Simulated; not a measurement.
# CdAsP: bonding charge in real space, part 3 of 3

For CdAsP at its listed geometry, this session asks how the density differs from that of free atoms, which states sit where, how the functional moves the density, how compression changes the bonding charge, where a hole goes and where an added electron goes.

DFT LDA, scalar-relativistic, plane waves, PAW.

**8. Adding 0.2 electron a cell**

A uniform background keeps the cell neutral, and the atoms stay fixed.

Contents of input.yaml:

```yaml
crystal:
  lattice:
    - [-4.641964, 0.0, 0.0]
    - [-2.320982, -3.932303, 4.061461]
    - [-2.320982, 3.932303, 4.061461]
  atoms:
    - { symbol: Cd, position: [0.61059, 0.25, 0.25] }
    - { symbol: Cd, position: [0.88941, 0.75, 0.75] }
    - { symbol: P, position: [0.176297, 0.073703, 0.573703] }
    - { symbol: P, position: [0.323703, 0.426297, 0.926297] }
    - { symbol: As, position: [0.25, 0.064347, 0.935653] }
    - { symbol: As, position: [0.75, 0.435653, 0.564347] }
total_charge: -0.2
basis:
  ecutwfc: 500
  fft_grid_basis: typed
kpoints:
  mp_grid: { grid: [8, 8, 8] }
hamiltonian:
  xc: lda
  pseudopotentials: { kind: paw }
scf:
  occupations: { method: gaussian, width: 0.05 }
output:
  forces: true
  stress: true
  eigenvalues: true
  bader: true
  write_density: true
  volumetric_format: npy
```

Started as:

```
dft run input.yaml --threads 2 --pin off --max-ram 4096MiB --backend cpu --events-out ev --progress --plain --runs-dir out
```

The program printed:

```text
Warning: RAYON_NUM_THREADS=2 ignored (pool sized by the plan → 2); use --threads N
Engine: dft, aarch64-unknown-linux-gnu
Pseudopotentials: kind: paw
Pseudopotential: Cd, paw, valence charge 20, recommended cutoff 420 eV (normal), Cd.paw
Pseudopotential: P, paw, valence charge 5, recommended cutoff 420 eV (normal), P.paw
Pseudopotential: As, paw, valence charge 15, recommended cutoff 420 eV (normal), As.paw
Functional definition: SPW92
  exchange = slater_x
  correlation = pw_c
Crystal: 6 atoms, lattice volume = 148.273 Å³
Basis set: ecut = 500 eV, 3773 PW (Γ)
Bands: 49, of which v1, the nominal top of the filled ones, is band 40 counted from 1 (39 counted from 0)
Symmetry: 4 space group operations
Space group: I212121 (ITA 24), of the structure as read, at distance tolerance 5.3e-5 Å
k-points: 95 of 512 (time reversal used)
Non-local potential: Cd, projectors of the file, l = 0: 3, l = 1: 2, l = 2: 2, l = 3: 1
Non-local potential: P, projectors of the file, l = 0: 2, l = 1: 2, l = 2: 2
Non-local potential: As, projectors of the file, l = 0: 2, l = 1: 2, l = 2: 3, l = 3: 1
PAW form: soft (Blöchl's): semilocal exchange-correlation on the pseudo side does not see the compensation charge
PAW frozen core: Cd, regenerated for the run's functional, and the local potential with it (the file was generated under x = pbe(κ = 0.804, μ = 0.2195149727645171), c = pbe(β = 0.06672455060314922))
PAW frozen core: P, regenerated for the run's functional, and the local potential with it (the file was generated under x = pbe(κ = 0.804, μ = 0.2195149727645171), c = pbe(β = 0.06672455060314922))
PAW frozen core: As, regenerated for the run's functional, and the local potential with it (the file was generated under x = pbe(κ = 0.804, μ = 0.2195149727645171), c = pbe(β = 0.06672455060314922))
PAW one-centre angular grid: Cd, 590 points (default); XC on 64 Gauss nodes
PAW one-centre angular grid: P, 110 points (default); XC on 64 Gauss nodes
PAW one-centre angular grid: As, 590 points (default); XC on 64 Gauss nodes
Initial density: superposition of atomic densities (neutral atoms scaled as one to the charged cell's electrons: chi_scale 0, normalization atom), corrected by the library's trained network
Initial wavefunctions: pseudopotential atomic-orbital guess
Functional: x = slater, c = lda
SCF iter   1: F=—  HF=-27233.550130 eV  |F-HF|=—  |Δ(HF+E_count)|=         —  Δρ=1.59e-2  dr2=3.04e-1  ethr=1.77e-3  ⟨swp⟩=8.4  Hψ=18810  notcnv=0  defer=1
preconditioner: auto → Kerker (q_TF=auto, 2.463 Å⁻¹)  [metal: Δε(μ)=0.016 eV  Ē_g=10.056 eV  σ=0.050 eV  W_gap=0.17  n_scr=40 (ndim 8)  ℏωp=20.3 eV  f_vac=0.100  D(μ)=0.84/eV (n_scr^D=0)]
SCF iter   2: F=—  HF=-27233.450814 eV  |F-HF|=—  |Δ(HF+E_count)|=   9.93e-2  Δρ=4.85e-3  dr2=4.14e-2  ethr=3.80e-4  ⟨swp⟩=2.1  Hψ=7855  notcnv=0  defer=221
SCF iter   3: F=—  HF=-27233.439870 eV  |F-HF|=—  |Δ(HF+E_count)|=   1.09e-2  Δρ=2.04e-3  dr2=1.14e-2  ethr=5.16e-5  ⟨swp⟩=2.0  Hψ=5447  notcnv=0  defer=221
SCF iter   4: F=—  HF=-27233.437318 eV  |F-HF|=—  |Δ(HF+E_count)|=   2.55e-3  Δρ=5.05e-4  dr2=1.32e-3  ethr=1.42e-5  ⟨swp⟩=2.8  Hψ=8351  notcnv=0  defer=221
SCF iter   5: F=—  HF=-27233.436885 eV  |F-HF|=—  |Δ(HF+E_count)|=   4.33e-4  Δρ=3.49e-4  dr2=6.18e-4  ethr=1.65e-6  ⟨swp⟩=2.0  Hψ=7302  notcnv=0  defer=221
SCF iter   6: F=—  HF=-27233.436831 eV  |F-HF|=—  |Δ(HF+E_count)|=   5.45e-5  Δρ=1.60e-4  dr2=1.29e-4  ethr=7.71e-7  ⟨swp⟩=2.0  Hψ=5054  notcnv=0  defer=221
SCF iter   7: F=—  HF=-27233.436839 eV  |F-HF|=—  |Δ(HF+E_count)|=   8.20e-6  Δρ=5.84e-5  dr2=1.21e-5  ethr=1.61e-7  ⟨swp⟩=2.0  Hψ=5419  notcnv=0  defer=221
SCF iter   8: F=—  HF=-27233.436821 eV  |F-HF|=—  |Δ(HF+E_count)|=   1.78e-5  Δρ=1.82e-5  dr2=7.58e-7  ethr=1.51e-8  ⟨swp⟩=2.0  Hψ=7097  notcnv=0  defer=221
SCF iter   9: F=-27233.436821 eV  HF=-27233.436821 eV  |F-HF|=3.19e-8  |Δ(HF+E_count)|=   1.52e-8  Δρ=7.41e-6  dr2=9.13e-8  ethr=1.25e-10  ⟨swp⟩=10.5  Hψ=23219  notcnv=0
SCF 1 converged in 9 iterations: F = -27233.436821 eV  dr2 = 9.13e-8
SCF converged after 9 iterations
Free energy (F): -27233.436821 eV
Harris-Foulkes:  -27233.436821 eV  (|F-HF|=3.19e-8)
Internal energy: -27233.435801 eV  (E = F + TS)
E sigma→0 (E₀):  -27233.436311 eV
Entropy (-TS):   -0.001020 eV (-0.170 meV/atom)
Fermi energy:    8.714517 eV
--- Per-component energies (eV) ---
  E_band       = -1545.791074
  E_kinetic    = 1356.577494
  E_local      = -12111.840355  (includes V_loc(G=0)·N_el)
  E_nonlocal   = -1179.409184
  E_hartree    = 5878.401536
  E_xc         = -631.088757
  E_vxc        = -723.375828  (∫ρ·V_xc dr)
  E_paw        = -12481.351491  (= ΣΔE_a)
  E_vpaw       = -644.568968  (= ΣTr[D̂ρ^β])
  E_aug_tail   = -0.000003  (compensation charges beyond the density's cutoff)
  E_ewald      = -8070.643342
  E_core_change = 5.918301  (= ΣΔE_core)
  E_smearing   = -0.001020  (= −TS)
  E_closure    = -0.000000  (closes the sum)
  E_deformation_potential = -2.654583  (in the stress; not in F)
  Σ components = -27233.436821   (vs F -27233.436821, Δ=0.00e0)
--- Forces (eV/Å), atoms counted from 1 ---
  atom   1  Cd     0.01110729     0.00000000    -0.00000000
  atom   2  Cd    -0.01110729    -0.00000000    -0.00000000
  atom   3  P      0.00000000    -0.00000000     0.17788902
  atom   4  P     -0.00000000    -0.00000000    -0.17788902
  atom   5  As    -0.00000000    -0.17772959    -0.00000000
  atom   6  As     0.00000000     0.17772959     0.00000000
  max |Σ_I F_I| component: 1.04e-16 eV/Å
--- Stress (GPa, compression-positive) ---
       -4.358886      -0.000000      -0.000000
       -0.000000      -4.460034      -0.000000
       -0.000000      -0.000000      -4.183195
  P = ⅓ Tr σ = -4.3340 GPa (-43.340 kbar)
--- Band table (eV; the first three rows and the last of 95) ---
  k-point 0: bands = ["-94.3411", "-94.3411", "-55.4892", "-55.4891", "-55.4739", "-55.4738", "-55.4645", "-55.4644", "-27.7889", "-27.7883", "-27.7879", "-27.7866", "-27.7456", "-27.7449", "-27.7003", "-27.7000", "-27.6980", "-27.6966", "-5.5887", "-2.9669", "-2.4284", "-0.9034", "-0.6772", "-0.6641", "-0.6094", "-0.5600", "-0.4686", "-0.4230", "-0.4128", "-0.3915", "-0.2810", "1.4650", "2.3942", "3.3545", "4.8916", "4.9214", "5.4664", "5.6536", "6.6986", "6.7973", "7.9247", "10.3952", "10.7855", "11.0707", "11.9131", "12.0469", "12.3575", "13.1326", "13.4495"]
  k-point 1: bands = ["-94.3411", "-94.3411", "-55.4892", "-55.4891", "-55.4739", "-55.4738", "-55.4645", "-55.4644", "-27.7889", "-27.7883", "-27.7879", "-27.7866", "-27.7456", "-27.7449", "-27.7003", "-27.7000", "-27.6980", "-27.6966", "-5.5607", "-3.0081", "-2.4598", "-0.9168", "-0.6859", "-0.6522", "-0.6046", "-0.5584", "-0.4887", "-0.4419", "-0.4123", "-0.3693", "-0.2701", "1.4337", "2.4664", "3.3993", "4.8624", "4.9501", "5.5469", "5.7193", "6.6295", "6.7312", "8.0501", "10.3608", "10.8099", "11.2360", "11.6859", "12.0258", "12.5671", "12.7771", "13.3345"]
  k-point 2: bands = ["-94.3411", "-94.3411", "-55.4892", "-55.4891", "-55.4738", "-55.4738", "-55.4645", "-55.4645", "-27.7889", "-27.7883", "-27.7880", "-27.7866", "-27.7455", "-27.7450", "-27.7003", "-27.7000", "-27.6980", "-27.6966", "-5.4881", "-3.1362", "-2.5007", "-0.9549", "-0.6942", "-0.6520", "-0.5840", "-0.5545", "-0.5158", "-0.4666", "-0.4070", "-0.3498", "-0.2520", "1.3682", "2.6212", "3.5224", "4.8173", "4.9719", "5.7128", "5.9240", "6.4792", "6.6414", "8.4040", "10.2683", "10.3905", "11.3346", "11.6309", "12.2347", "12.3458", "12.8636", "13.2311"]
  k-point 94: bands = ["-94.3411", "-94.3411", "-55.4891", "-55.4891", "-55.4739", "-55.4739", "-55.4645", "-55.4645", "-27.7881", "-27.7881", "-27.7878", "-27.7878", "-27.7452", "-27.7452", "-27.7002", "-27.7002", "-27.6973", "-27.6973", "-4.4950", "-4.4950", "-1.4531", "-1.4531", "-0.5699", "-0.5699", "-0.5116", "-0.5116", "-0.4625", "-0.4625", "-0.4294", "-0.4294", "0.1105", "0.1105", "3.1103", "3.1103", "4.2338", "4.2338", "5.5768", "5.5768", "7.0053", "7.0053", "9.7654", "9.7654", "10.3209", "10.3209", "11.8544", "11.8544", "12.9908", "12.9908", "14.6609"]
--- Bader charges: 6 sites ---
  site symbol  charge [e]  shift [e]
     0     Cd      0.4118     0.0008
     1     Cd      0.4118     0.0008
     2      P     -0.3821     0.0044
     3      P     -0.3821     0.0044
     4     As     -0.1297     0.0036
     5     As     -0.1297     0.0036
  estimated error of the sums over rays = 2.6e-4 e
```

It took 2 min on 2 threads of Arm Neoverse N1, shared host; peak memory 0.81 GiB.

Change of density for each electron added.

Density after less before, for each carrier, in a lattice plane of the grid's cell (edges 4.64 and 6.11 Å, at 0.064 of the third edge), which holds P and As.

Values in 10⁻³ per Å³, 12 rows by 10 columns:
```
  4.37  11.74  -5.50 -12.39  11.74   4.51   5.10   7.25   7.27   5.23
  3.67   5.09   9.87  10.18  10.56   5.19   5.94   8.04   7.96   5.93
  5.48   3.95   3.18   4.06   4.75   5.10   7.04   8.72   8.25   6.60
  8.21   7.98   7.16   6.04   3.02   4.41   6.91   8.14   6.95   5.28
  7.21   5.25   1.07  11.07   5.21   4.02   6.44   7.39   5.80   3.59
  6.92  21.46  17.10   9.81   3.65   3.17   7.14   8.62   6.73   4.18
  4.92  11.03  18.39  10.72   1.56   3.29   9.87  13.24  10.76   6.25
  4.68   4.39   5.97   4.82   2.83   6.39  13.33  17.74  16.36   9.60
  4.83   3.15   3.32   3.12   3.90   8.73  15.53  17.91  17.49  11.16
  3   3.77   5.90   4.79   4.09   7.41  13.95  17.17  14.90   8.58
  1.22   7.49  15.44  13.25   6.21   5.22   9.09  12.52  11.22   5.50
  3.20  11.38   0.36  12.11  11.49   4.40   5.91   8.29   8.08   4.82
```
Columns run along the first of these edges and rows up along the second, over one cell in 10 and 12 even steps from the bottom left corner. Atoms in the plane (fractional): P at (0.18, 0.57), As at (0.25, 0.94).

Where does the doped charge go?

In space (atomic cells sized by Bader volumes, not orbital character) the change of density that the added electron brings, screening included, divides as Cd about 45 %, As about 30 % and P about 25 %; this need not match the band edge's orbital character.
Outside the cores it is densest at the edge of the P core regions.
There is almost no counter-flow of charge.

**9. Results**

The summary covers parts 1 to 3.

| quantity | value |
| --- | --- |
| gap on the mesh | 0.28 eV |
| pressure | -4.7 GPa |
| Bader charges | Cd +0.47, P -0.36, As -0.11 e |
| the top of the valence band | As 4p (55 %) and P 3p (35 %) |
| the bottom of the conduction band | Cd 5s (55 %), P 3p (15 %) and As 4p (10 %) |
| with r2SCAN | gap 0.75 eV, -1.9 GPa, 2.8 min against 2.2 min |
| at 85 % volume | 6.9 GPa, gap 0.57 eV, Bader Cd +0.44, P -0.34, As -0.10 e |

What this shows: As–P (2.35 Å): Δρ is +0.14 e/Å³ at the midpoint, where it peaks: a build-up of bond charge, the mark of a shared pair. As–P goes from 2.35 to 2.23 Å with the volume, and the deformation density at its midpoint from +0.14 to +0.18 e/Å³. In space (atomic cells sized by Bader volumes, not orbital character) the change of density that the hole brings, screening included, divides as As about 40 %, Cd about 35 % and P about 30 %; this need not match the band edge's orbital character. In space (atomic cells sized by Bader volumes, not orbital character) the change of density that the added electron brings, screening included, divides as Cd about 45 %, As about 30 % and P about 25 %; this need not match the band edge's orbital character.

These are semilocal Kohn-Sham gaps, which aren't the measured quantity. Such gaps usually fall short of the measured ones. In a charged cell the pressure and stress hold a term of the neutralising background, so they aren't those of the solid.
